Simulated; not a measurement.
# Mo4Ru: from a guess to a relaxed structure, part 2 of 2

The task: take a trial cell of Mo4Ru to zero force and stress.

DFT PBE, scalar-relativistic, plane waves, PAW. Earlier steps stand in the parts before.

## (4) Spin check on a coarse mesh

input.yaml reads:

```yaml
crystal:
  lattice:
    - [4.6068463857, 0.0, 0.0]
    - [0.0, 4.6068463857, 0.0]
    - [0.0, 0.0, 4.6068463857]
  atoms:
    - { symbol: Mo, position: [0.0, 0.0, 0.0], spin: 1.0 }
    - { symbol: Mo, position: [0.5, 0.5, 0.0], spin: 1.0 }
    - { symbol: Mo, position: [0.5, 0.0, 0.5], spin: 1.0 }
    - { symbol: Mo, position: [0.0, 0.5, 0.5], spin: 1.0 }
    - { symbol: Ru, position: [0.5, 0.5, 0.5], spin: 1.0 }
basis:
  ecutwfc: 420
kpoints:
  mp_grid: { grid: [4, 4, 4] }
hamiltonian:
  xc: pbe
scf:
  occupations: { method: gaussian, width: 0.1 }
  lower_state_search: "off"
output:
  forces: true
  stress: true
  eigenvalues: true
  populations: true
magnetization:
  spin_polarized: true
```

Command:

```sh
> dft run input.yaml --threads 1 --pin off --max-ram 2560MiB --backend cpu --events-out ev --progress --plain --runs-dir out
```

Log (excerpt; [...] marks lines left out):

```text
[...]
SCF converged after 27 iterations
Magnetization: 0.5960 μB (36.2980 up, 35.7020 down)
Absolute magnetization: 1.5788 μB (∫|ρ↑−ρ↓|, with the PAW one-centre terms)
Spin contamination: 0.1529 ħ² per cell (⟨S²⟩ above its minimum at these occupations)
Per-site moments (μB) at R_I (Å): [(0.9363591042787276, 1.343732081675448), (-0.11278781050073228, 0.950162067050625), (-0.11278781050073221, 0.950162067050625), (-0.1127878105007324, 0.950162067050625), (0.04514453253562288, 0.950162067050625)]
Free energy (F): -25693.995659 eV
[...]
E sigma→0 (E₀):  -25693.986787 eV
Entropy (-TS):   -0.017744 eV (-3.549 meV/atom)
Fermi energy:    15.886659 eV
[...]
--- Forces (eV/Å), atoms counted from 1 ---
  atom   1  Mo    -0.00000000     0.00000000    -0.00000000
  atom   2  Mo     0.00000000    -0.00000000     0.00000000
  atom   3  Mo    -0.00000000    -0.00000000    -0.00000000
  atom   4  Mo     0.00000000     0.00000000     0.00000000
  atom   5  Ru     0.00000000    -0.00000000     0.00000000
[...]
--- Stress (GPa, compression-positive) ---
        0.400734       0.000000       0.000000
        0.000000       0.400734       0.000000
        0.000000       0.000000       0.400734
  P = ⅓ Tr σ = 0.4007 GPa (4.007 kbar)
--- Band table (eV; the first three rows and the last of 20) ---
[...]
--- Löwdin populations: 5 sites ---
  site symbol       q [e]    m [muB]
     0     Mo     13.8128     1.0847
     1     Mo     13.9771    -0.1806
     2     Mo     13.9771    -0.1806
     3     Mo     13.9771    -0.1806
     4     Ru     15.8942     0.0476
  spilling = 0.005026 (of n_electrons = 72.000000)
```

It took 27 s on 1 thread of Intel Xeon at 2.50GHz (Skylake/Cascade Lake), shared host; peak memory 0.43 GiB.

Site by site:

```
atom  moment in the atom's sphere (μB)  Löwdin electrons
 Mo1                              0.94             13.81
 Mo2                             -0.11             13.98
 Mo3                             -0.11             13.98
 Mo4                             -0.11             13.98
 Ru5                              0.05             15.89
```

The Löwdin counts miss 0.36 of the 72 electrons, which the atomic orbitals do not span, so they are no charges.

The same cell is solved with trial moments on Mo and Ru. The largest site moment that stays is 0.94 μB and the cell's total 0.60 μB. The workflow keeps spin only above 0.25 μB on a site, so spin is kept from here on.

## (5) Relaxation on the finer mesh

The end of the coarse run is made exact in the group found at a tolerance of 0.06 Å and reduced to its primitive cell.

input.yaml reads:

```yaml
crystal:
  lattice:
    - [4.6068463857, 0.0, 0.0]
    - [0.0, 4.6068463857, 0.0]
    - [0.0, 0.0, 4.6068463857]
  atoms:
    - { symbol: Mo, position: [0.0, 0.0, 0.0], spin: 1.03 }
    - { symbol: Mo, position: [0.5, 0.5, 0.0], spin: -0.12 }
    - { symbol: Mo, position: [0.5, 0.0, 0.5], spin: -0.12 }
    - { symbol: Mo, position: [0.0, 0.5, 0.5], spin: -0.12 }
    - { symbol: Ru, position: [0.5, 0.5, 0.5] }
basis:
  ecutwfc: 420
kpoints:
  mp_grid: { grid: [8, 8, 8] }
hamiltonian:
  xc: pbe
scf:
  occupations: { method: gaussian, width: 0.1 }
output:
  forces: true
  stress: true
  eigenvalues: true
  populations: true
  write_density: true
  write_potential: true
  elf: true
  volumetric_format: npy
magnetization:
  spin_polarized: true
relax:
  adjacent_minimum: "off"
  f_tol: 0.01
  max_steps: 80
  cell: { stress_tol: 0.05 }
```

Command:

```sh
> dft run input.yaml --threads 1 --pin off --max-ram 2560MiB --backend cpu --events-out ev --progress --plain --runs-dir out
```

Log:

```text
Warning: RAYON_NUM_THREADS=1 ignored (pool sized by the plan → 1); use --threads N
Engine: dft, x86_64-unknown-linux-gnu
Pseudopotentials: kind: paw
Pseudopotential: Mo, paw, valence charge 14, recommended cutoff 420 eV (normal), Mo.paw
Pseudopotential: Ru, paw, valence charge 16, recommended cutoff 420 eV (normal), Ru.paw
Functional definition: PBE
  parameter kappa = 0.804
  parameter beta = 0.06672455060314922
  exchange = pbe_x(kappa = kappa, mu = beta*pi^2/3)
  correlation = pbe_c(beta = beta)
Crystal: 5 atoms, lattice volume = 97.771 Å³
Basis set: ecut = 420 eV, 1935 PW (Γ), exchange–correlation on 64×64×64 points (8 copies of the dense FFT grid, shifted against one another)
Bands: 45, of which v1, the nominal top of the filled ones, is band 36 counted from 1 (35 counted from 0)
Symmetry: 48 space group operations
Space group: Pm-3m (ITA 221), of the structure as read, at distance tolerance 4.6e-5 Å
Magnetic group: BNS 221.92 (UNI 1594), of the structure as read, at distance tolerance 4.6e-5 Å
k-points: 35 of 512
Non-local potential: Mo, projectors of the file, l = 0: 3, l = 1: 2, l = 2: 2, l = 3: 1
Non-local potential: Ru, projectors of the file, l = 0: 3, l = 1: 2, l = 2: 2, l = 3: 1
PAW form: soft (Blöchl's): semilocal exchange-correlation on the pseudo side does not see the compensation charge
PAW one-centre angular grid: Mo, 590 points (default); XC on 64 Gauss nodes
PAW one-centre angular grid: Ru, 590 points (default); XC on 64 Gauss nodes
Initial density: superposition of atomic densities (chi_scale 0.1, normalization cell)
Starting moments: Σ|m| = 1.39 μB on 4 of 5 sites
Initial wavefunctions: pseudopotential atomic-orbital guess
Functional: x = pbe(κ = 0.804, μ = 0.2195149727645171), c = pbe(β = 0.06672455060314922)
SCF iter   1: F=—  HF=-25696.281234 eV  |F-HF|=—  |Δ(HF+E_count)|=         —  Δρ=4.47e-2 (↑4.47e-2 ↓4.27e-2)  dr2=9.31e0  dr2_m=8.32e-3  M=0.589 μB ∫|m|=1.230 μB  β_m=0.30  ethr=3.10e-3  ⟨swp⟩=4.6  Hψ=9988  notcnv=0
Mixer restart at iter 1: flushing history
preconditioner: auto → Kerker (q_TF=auto, 2.593 Å⁻¹)  [metal: Δε(μ)=0.018 eV  Ē_g=4.378 eV  σ=0.100 eV  W_gap=0.10  n_scr=26 (ndim 8)  ℏωp=21.2 eV  f_vac=0.000  D(μ)=4.24/eV (n_scr^D=32)]
spin=Collinear: Kerker preconditioning applied to the charge; magnetization (m = ρ↑ − ρ↓) channel mixes plain (no charge-response kernel on spin).
SCF iter   2: F=—  HF=-25695.175980 eV  |F-HF|=—  |Δ(HF+E_count)|=    1.11e0  Δρ=3.17e-2 (↑3.17e-2 ↓3.03e-2)  dr2=4.52e0  dr2_m=4.19e-3  M=0.557 μB ∫|m|=1.227 μB  β_m=0.63  ethr=3.10e-3  ⟨swp⟩=2.0  Hψ=4699  notcnv=0  defer=140
SCF iter   3: F=—  HF=-25694.003501 eV  |F-HF|=—  |Δ(HF+E_count)|=    1.17e0  Δρ=5.31e-3 (↑5.31e-3 ↓5.12e-3)  dr2=6.30e-2  dr2_m=1.88e-4  M=0.481 μB ∫|m|=1.214 μB  β_m=0.80  ethr=3.10e-3  ⟨swp⟩=2.9  Hψ=5936  notcnv=0  defer=142
SCF iter   4: F=—  HF=-25694.059546 eV  |F-HF|=—  |Δ(HF+E_count)|=         —  Δρ=1.91e-3 (↑1.62e-3 ↓1.91e-3)  dr2=1.82e-2  dr2_m=8.71e-5  M=0.458 μB ∫|m|=1.195 μB  β_m=0.80  ethr=8.75e-5  ⟨swp⟩=2.5  Hψ=6324  notcnv=0  defer=125
Mixer restart at iter 4: flushing history
SCF iter   5: F=—  HF=-25694.063338 eV  |F-HF|=—  |Δ(HF+E_count)|=   3.79e-3  Δρ=1.10e-3 (↑1.09e-3 ↓1.10e-3)  dr2=6.26e-3  dr2_m=3.37e-5  M=0.452 μB ∫|m|=1.186 μB  β_m=0.73  ethr=2.53e-5  ⟨swp⟩=2.0  Hψ=5364  notcnv=0  defer=145
SCF iter   6: F=—  HF=-25694.062852 eV  |F-HF|=—  |Δ(HF+E_count)|=   4.86e-4  Δρ=4.78e-4 (↑4.06e-4 ↓4.78e-4)  dr2=1.07e-3  dr2_m=1.31e-5  M=0.453 μB ∫|m|=1.183 μB  β_m=0.75  ethr=8.69e-6  ⟨swp⟩=2.0  Hψ=5225  notcnv=0  defer=128
SCF iter   7: F=—  HF=-25694.062842 eV  |F-HF|=—  |Δ(HF+E_count)|=   1.01e-5  Δρ=2.02e-4 (↑2.02e-4 ↓1.52e-4)  dr2=1.11e-4  dr2_m=6.76e-6  M=0.450 μB ∫|m|=1.177 μB  β_m=0.87  ethr=1.49e-6  ⟨swp⟩=2.0  Hψ=5460  notcnv=0  defer=129
SCF iter   8: F=—  HF=-25694.062910 eV  |F-HF|=—  |Δ(HF+E_count)|=   6.79e-5  Δρ=1.12e-4 (↑1.12e-4 ↓7.75e-5)  dr2=1.29e-5  dr2_m=5.84e-6  M=0.447 μB ∫|m|=1.170 μB  β_m=0.94  ethr=1.54e-7  ⟨swp⟩=2.0  Hψ=4752  notcnv=0  defer=131
SCF iter   9: F=—  HF=-25694.062359 eV  |F-HF|=—  |Δ(HF+E_count)|=   5.51e-4  Δρ=8.22e-5 (↑5.05e-5 ↓8.22e-5)  dr2=6.01e-6  dr2_m=3.51e-6  M=0.445 μB ∫|m|=1.162 μB  β_m=0.97  ethr=1.79e-8  ⟨swp⟩=2.1  Hψ=4543  notcnv=0  defer=131
SCF iter  10: F=—  HF=-25694.062361 eV  |F-HF|=—  |Δ(HF+E_count)|=   2.30e-6  Δρ=5.23e-5 (↑5.23e-5 ↓4.88e-5)  dr2=1.39e-7  dr2_m=2.24e-6  M=0.443 μB ∫|m|=1.156 μB  β_m=0.68  ethr=8.35e-9  ⟨swp⟩=2.5  Hψ=4803  notcnv=0  defer=131
SCF iter  11: F=—  HF=-25694.062364 eV  |F-HF|=—  |Δ(HF+E_count)|=   2.86e-6  Δρ=2.99e-5 (↑2.99e-5 ↓2.88e-5)  dr2=1.15e-7  dr2_m=7.46e-7  M=0.439 μB ∫|m|=1.143 μB  β_m=0.97  ethr=1.94e-10  ⟨swp⟩=3.3  Hψ=6900  notcnv=0  defer=131
SCF iter  12: F=—  HF=-25694.062366 eV  |F-HF|=—  |Δ(HF+E_count)|=   1.48e-6  Δρ=1.05e-5 (↑1.05e-5 ↓2.18e-6)  dr2=2.84e-7  dr2_m=2.53e-8  M=0.435 μB ∫|m|=1.128 μB  β_m=0.99  ethr=1.60e-10  ⟨swp⟩=3.0  Hψ=7311  notcnv=0  defer=131
SCF iter  13: F=—  HF=-25694.062366 eV  |F-HF|=—  |Δ(HF+E_count)|=   9.73e-8  Δρ=1.41e-6 (↑9.64e-7 ↓1.41e-6)  dr2=1.20e-8  dr2_m=1.01e-10  M=0.434 μB ∫|m|=1.125 μB  β_m=0.99  ethr=1.60e-10  ⟨swp⟩=2.5  Hψ=5702  notcnv=0  defer=131
SCF iter  14: F=-25694.062366 eV  HF=-25694.062366 eV  |F-HF|=9.68e-9  |Δ(HF+E_count)|=   5.09e-9  Δρ=9.92e-7 (↑9.92e-7 ↓9.37e-7)  dr2=1.04e-8  dr2_m=3.90e-12  M=0.434 μB ∫|m|=1.125 μB  ethr=1.67e-11  ⟨swp⟩=9.3  Hψ=17191  notcnv=0
the search or the solves at the SCF's close seem to have found levels that the self-consistency loop had missed (the run counts 1). By its estimate they hold under 1e-12 electrons; where the run keeps them, the occupations were computed again with them
SCF 1 converged in 14 iterations: F = -25694.062366 eV  dr2 = 1.04e-8
relax step   1: F+E_penalty+E_count = -25694.06236563 eV  Δ(F+E_penalty+E_count) = +0.000e0 eV  max|allowed force component| = 5.301e-29 eV/Å  Δτ_max = 0.0000 Å  P = -0.956 GPa  Ω = 97.771 Å³  (14 SCF iters, dr2 threshold 1.00e-7 eV, accepted)
[... 20 lines left out ...]
relax step   2: F+E_penalty+E_count = -25694.06390128 eV  Δ(F+E_penalty+E_count) = -1.536e-3 eV  max|allowed force component| = 1.057e-29 eV/Å  Δτ_max = 0.0000 Å  P = +0.509 GPa  Ω = 96.875 Å³  energy of the carried Pulay correction = +2.313e-4 eV  (11 SCF iters, dr2 threshold 5.00e-7 eV, accepted)
[... 15 lines left out ...]
relax step   3: F+E_penalty+E_count = -25694.06430154 eV  Δ(F+E_penalty+E_count) = -4.003e-4 eV  max|allowed force component| = 1.467e-29 eV/Å  Δτ_max = 0.0000 Å  P = -0.010 GPa  Ω = 97.184 Å³  energy of the carried Pulay correction = +1.512e-4 eV  (10 SCF iters, dr2 threshold 5.00e-7 eV, accepted)
[... 16 lines left out ...]
relax step   4: F+E_penalty+E_count = -25694.06416359 eV  Δ(F+E_penalty+E_count) = +1.379e-4 eV  max|allowed force component| = 2.325e-29 eV/Å  Δτ_max = 0.0000 Å  P = -0.009 GPa  Ω = 97.184 Å³  stress off target by 9.04e-3 GPa  SCF on the basis re-selected at this cell (its energy is not comparable with the rows above)  (11 SCF iters)
basis re-selected at this cell: Δ(F+E_penalty+E_count) = +1.379e-4 eV, ΔP = +0.001 GPa vs the last step (what re-selecting the basis moved, of the pressure what is left beyond the Pulay correction that the steps carried, after the strain that the cell walked since its last selection, with what the two solves' SCF thresholds leave and, on support functions, any second-order correction that the steps lacked; it is no measure of the basis error at this ecutwfc). This SCF's stress stands 9.04e-3 GPa from its target on what of the cell is left free (relax.cell.stress_tol is 5.00e-2 GPa) and its largest allowed force component is 2.32e-29 eV/Å (relax.f_tol is 1.00e-2 eV/Å): within both
SCF converged after 11 iterations
Magnetization: 0.3808 μB (36.1904 up, 35.8096 down)
Absolute magnetization: 0.9586 μB (∫|ρ↑−ρ↓|, with the PAW one-centre terms)
Spin contamination: 0.0783 ħ² per cell (⟨S²⟩ above its minimum at these occupations)
Per-site moments (μB) at R_I (Å): [(0.5850417504035871, 1.3410379899425293), (-0.06458576515368536, 0.9482570565171399), (-0.06458576515368544, 0.9482570565171399), (-0.06458576515368528, 0.9482570565171399), (0.022827877885683967, 0.9482570565171399)]
Free energy (F): -25694.064164 eV
Harris-Foulkes:  -25694.064164 eV  (|F-HF|=3.64e-12)
Internal energy: -25694.042113 eV  (E = F + TS)
E sigma→0 (E₀):  -25694.053138 eV
Entropy (-TS):   -0.022050 eV (-4.410 meV/atom)
Fermi energy:    16.086592 eV
--- Per-component energies (eV) ---
  E_band       = -675.651943
  E_kinetic    = 2272.452377
  E_local      = -6421.461063  (includes V_loc(G=0)·N_el)
  E_nonlocal   = 923.131718
  E_hartree    = 2248.227572
  E_xc         = -916.705086
  E_vxc        = -1144.688088  (∫ρ·V_xc dr)
  E_paw        = -16268.703876  (= ΣΔE_a)
  E_vpaw       = -801.542055  (= ΣTr[D̂ρ^β])
  E_aug_tail   = 0.000016  (compensation charges beyond the density's cutoff)
  E_ewald      = -7530.983772
  E_smearing   = -0.022050  (= −TS)
  E_closure    = -0.000000  (closes the sum)
  Σ components = -25694.064164   (vs F -25694.064164, Δ=0.00e0)
--- Forces (eV/Å), atoms counted from 1 ---
  atom   1  Mo     0.00000000    -0.00000000     0.00000000
  atom   2  Mo     0.00000000     0.00000000    -0.00000000
  atom   3  Mo     0.00000000     0.00000000     0.00000000
  atom   4  Mo     0.00000000    -0.00000000    -0.00000000
  atom   5  Ru     0.00000000    -0.00000000    -0.00000000
  max |Σ_I F_I| component: 3.10e-29 eV/Å
--- Stress (GPa, compression-positive) ---
       -0.009044      -0.000000       0.000000
       -0.000000      -0.009044       0.000000
        0.000000       0.000000      -0.009044
  P = ⅓ Tr σ = -0.0090 GPa (-0.090 kbar)
--- Band table (eV; the first three rows and the last of 70) ---
  k-point 0 ↑: bands = ["-57.6498", "-45.2166", "-45.0291", "-45.0129", "-45.0129", "-27.9828", "-27.9828", "-27.9828", "-19.2767", "-19.2767", "-19.2767", "-19.1619", "-19.1619", "-19.1619", "-18.9407", "-18.9407", "-18.9407", "-18.9167", "-18.9167", "-18.9167", "9.7494", "9.9632", "9.9632", "9.9632", "10.0510", "10.0510", "12.3001", "12.8999", "12.8999", "14.5697", "14.5697", "14.5697", "17.2715", "17.2715", "17.7012", "17.7012", "17.7012", "17.8590", "17.8590", "17.8590", "18.0666", "18.1609", "18.1609", "18.1609", "18.7877"]
[... 3 lines left out ...]
--- Relaxed structure (3 steps of the walk, 3 accepted, 1 SCFs on fresh bases) ---
  F+E_penalty+E_count = -25694.06416359 eV   max|allowed force component| = 2.325e-29 eV/Å   (the final SCF, on the basis selected at the relaxed cell)
  cell:  # Å, volume = 97.1844 Å³
    - [4.597609970992193, 1.2839532962581572e-34, 1.2839532962581572e-34]
    - [1.2839532962581572e-34, 4.597609970992193, 0.0]
    - [-3.209883240645393e-34, 0.0, 4.597609970992193]
  atoms:
    - { symbol: Mo, position: [-4.354773018394172e-38, 1.0886932503034734e-38, 3.538253062700101e-38] }
    - { symbol: Mo, position: [0.5, 0.5, 8.165199382285647e-39] }
    - { symbol: Mo, position: [0.5, -2.721733126452099e-39, 0.5] }
    - { symbol: Mo, position: [1.8099525271248808e-37, 0.5, 0.5] }
    - { symbol: Ru, position: [0.5, 0.5, 0.5] }
--- Löwdin populations: 5 sites ---
  site symbol       q [e]    m [muB]
     0     Mo     13.8584     0.6772
     1     Mo     13.9688    -0.1051
     2     Mo     13.9688    -0.1051
     3     Mo     13.9688    -0.1051
     4     Ru     15.8839     0.0174
  spilling = 0.004880 (of n_electrons = 72.000000)
```

It took 3.8 min on 1 thread of Intel Xeon at 2.50GHz (Skylake/Cascade Lake), shared host; peak memory 0.58 GiB.

Relaxation path:

```
step  E - E(step 1) (eV/cell)  largest force component (eV/Å)  pressure (GPa)  volume (Å³)
   1                   0.0000                          0.0000           -0.96        97.77
   2                  -0.0015                          0.0000            0.51        96.87
   3                  -0.0019                          0.0000           -0.01        97.18
   4                  -0.0018                          0.0000           -0.01        97.18
```

Step 1 is the start. Step 4 repeats the geometry before it on a plane-wave basis chosen anew for that cell, so its energy need not be comparable with the rows above.

|  | before | after | change |
| --- | --- | --- | --- |
| a (Å) | 4.607 | 4.598 | -0.2 % |
| b (Å) | 4.607 | 4.598 | -0.2 % |
| c (Å) | 4.607 | 4.598 | -0.2 % |
| volume (Å³/atom) | 19.55 | 19.44 | -0.6 % |
| shortest distance (Å) | 2.303 | 2.299 | -0.2 % |
| space group (0.01 Å) | Pm-3m | Pm-3m | same |

The run keeps the 48 symmetry operations of the start, so it could not have lowered the symmetry.

Per atom:

```
atom  moment in the atom's sphere (μB)  Löwdin electrons
 Mo1                              0.59             13.86
 Mo2                             -0.06             13.97
 Mo3                             -0.06             13.97
 Mo4                             -0.06             13.97
 Ru5                              0.02             15.88
```

The Löwdin counts miss 0.35 of the 72 electrons, which the atomic orbitals do not span, so they are no charges.

Density in a lattice plane of the grid's cell (edges 4.60 and 4.60 Å, at 0.500 of the third edge), which holds Mo and Ru.

Values in e/Å³, 12 rows by 12 columns:
```
 0.10  0.10  0.13  0.26  1.23  4.28  5.88  4.28  1.23  0.26  0.13  0.10
 0.13  0.13  0.15  0.22  0.48  1.38  2.13  1.38  0.48  0.22  0.15  0.13
 0.31  0.26  0.22  0.25  0.38  0.64  0.81  0.64  0.38  0.25  0.22  0.26
 2.00  1.23  0.48  0.38  0.61  1.58  2.50  1.58  0.61  0.38  0.48  1.23
 5.83  4.28  1.38  0.64  1.58  5.41  7.85  5.41  1.58  0.64  1.38  4.28
 6.49  5.88  2.13  0.81  2.50  7.85 10.02  7.85  2.50  0.81  2.13  5.88
 5.83  4.28  1.38  0.64  1.58  5.41  7.85  5.41  1.58  0.64  1.38  4.28
 2.00  1.23  0.48  0.38  0.61  1.58  2.50  1.58  0.61  0.38  0.48  1.23
 0.31  0.26  0.22  0.25  0.38  0.64  0.81  0.64  0.38  0.25  0.22  0.26
 0.13  0.13  0.15  0.22  0.48  1.38  2.13  1.38  0.48  0.22  0.15  0.13
 0.10  0.10  0.13  0.26  1.23  4.28  5.88  4.28  1.23  0.26  0.13  0.10
 0.09  0.10  0.13  0.31  2.00  5.83  6.49  5.83  2.00  0.31  0.13  0.10
```
Columns run along the first of these edges and rows up along the second, over one cell in 12 and 12 even steps from the bottom left corner. Atoms in the plane (fractional): Mo at (0.50, 0.00), Mo at (0.00, 0.50), Ru at (0.50, 0.50).

ELF in the same plane.

Ten even steps from ' ' (0.15) to '@' (0.73):
```
::::::::..    ::**@@@@##**##@@@@**::    ..::::::
::::::::..      --##@@@@@@@@@@##--      ..::::::
......::::....  ..--**%%%%%%**--..  ....::::....
      ..::--::::..::--======--::..::::--::..    
        ..--====--::::::::::::::--====--..      
----..    ::------::::------::::------::    ..--
@@%%**--....::::::--++######++--::::::....--**%%
@@@@@@##==::::::--**%%%%%%%%%%**--::::::==##@@@@
**##@@@@**--::--++%%%%**++**%%%%++--::--**@@@@##
--**@@@@##--::--**%%%%==::==%%%%**--::--##@@@@**
**##@@@@**--::--++%%%%**++**%%%%++--::--**@@@@##
@@@@@@##==::::::--**%%%%%%%%%%**--::::::==##@@@@
@@%%**--....::::::--++######++--::::::....--**%%
----..    ::------::::------::::------::    ..--
        ..--====--::::::::::::::--====--..      
      ..::--::::..::--======--::..::::--::..    
......::::....  ..--**%%%%%%**--..  ....::::....
::::::::..      --##@@@@@@@@@@##--      ..::::::
::::::::..    ::**@@@@##**##@@@@**::    ..::::::
::::::..      --##@@%%++--++%%@@##--      ..::::
```
Columns run along the first of these edges and rows up along the second, over one cell in 24 and 20 even steps from the bottom left corner. Atoms in the plane (fractional): Mo at (0.50, 0.00), Mo at (0.00, 0.50), Ru at (0.50, 0.50).

Both are smooth fields of the valence electrons: close to the nuclei they are not physical.

Spin density (up less down) in a lattice plane of the grid's cell (edges 4.60 and 4.60 Å, at 0.500 of the third edge), which holds Mo and Ru.

Ten even steps from '0' (-0.03 e/Å³) to '9' (0.01 e/Å³):
```
666665543222222234556666
666665555544344555556666
666665555554445555556666
555555666655555666655555
555556666666666666665555
344556666666666666665544
124566666777777766666542
014556667788888776665541
013455667889998876655431
023345667889998876654332
013455667889998876655431
014556667788888776665541
124566666777777766666542
344556666666666666665544
555556666666666666665555
555555666655555666655555
666665555554445555556666
666665555544344555556666
666665543222222234556666
666665531000000013556666
```
Columns run along the first of these edges and rows up along the second, over one cell in 24 and 20 even steps from the bottom left corner. Atoms in the plane (fractional): Mo at (0.50, 0.00), Mo at (0.00, 0.50), Ru at (0.50, 0.50).

## (6) Outcome

This closing draws on all 2 parts. Changes of volume or cell count from the first structure of part 1.

```
                              quantity                                                                      value
symmetry at the end (tolerance 0.05 Å)                                                space group Pm-3m (No. 221)
                     conventional cell  a = 4.598 Å, b = 4.598 Å, c = 4.598 Å, α = 90.00°, β = 90.00°, γ = 90.00°
                                volume                                                              19.44 Å³/atom
              energy over the elements                                                              +1.75 eV/atom
                       gap on the mesh                                                               none (metal)
                          total moment                                                               0.38 μB/cell
```

**Reading.** The space group Pm-3m (No. 221) is kept, and the volume per atom grows by 12.1 % from the first guess. The formation energy is positive, so the separate elements lie lower. No finished test with a distortion of lower symmetry is shown, so the end may be a saddle point. Other magnetic orders were not searched.
